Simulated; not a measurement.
The system is MoRh.

```
CELL_PARAMETERS angstrom
4.41579 0.00000 0.00000
0.00000 2.73491 0.00000
0.00000 0.00000 4.81316
ATOMIC_POSITIONS crystal
Rh 0.25000 0.50000 0.32662
Rh 0.75000 0.50000 0.67338
Mo 0.25000 0.00000 0.82913
Mo 0.75000 0.00000 0.17087
```

The cell comes from a database or a generator and needn't be the stable form of this composition.

Base run:

- Program: an electronic-structure code
- Functional: PBEsol
- Potentials or basis: all-electron LAPW, scalar-relativistic
- Cutoff: 248 eV
- Density cutoff: 991 eV
- Basis error allowed: 0.002 eV/atom
- k mesh: 6 × 10 × 6
- Occupations: fermi-dirac, width 0.05 eV
- Spin: no spin polarisation

Its results: pressure -5.4 GPa; largest force 0.069 eV/Å.

Q: The run is repeated on the same cell with these changes: functional from PBEsol to LDA. What comes out?

A: Pressure -10.8 GPa; largest force 0.081 eV/Å.

LDA binds more tightly than PBEsol, so the same cell stands under less pressure.

Not every run made on this cell is shown here.

Wall time of the runs with 4 atoms in the input: LDA band structure, 63 s; PBEsol band structure, 65 s. They ran on 2 threads of Arm Neoverse V2. This isn't a like-for-like benchmark. The hosts were shared with other jobs. The program was a development build.
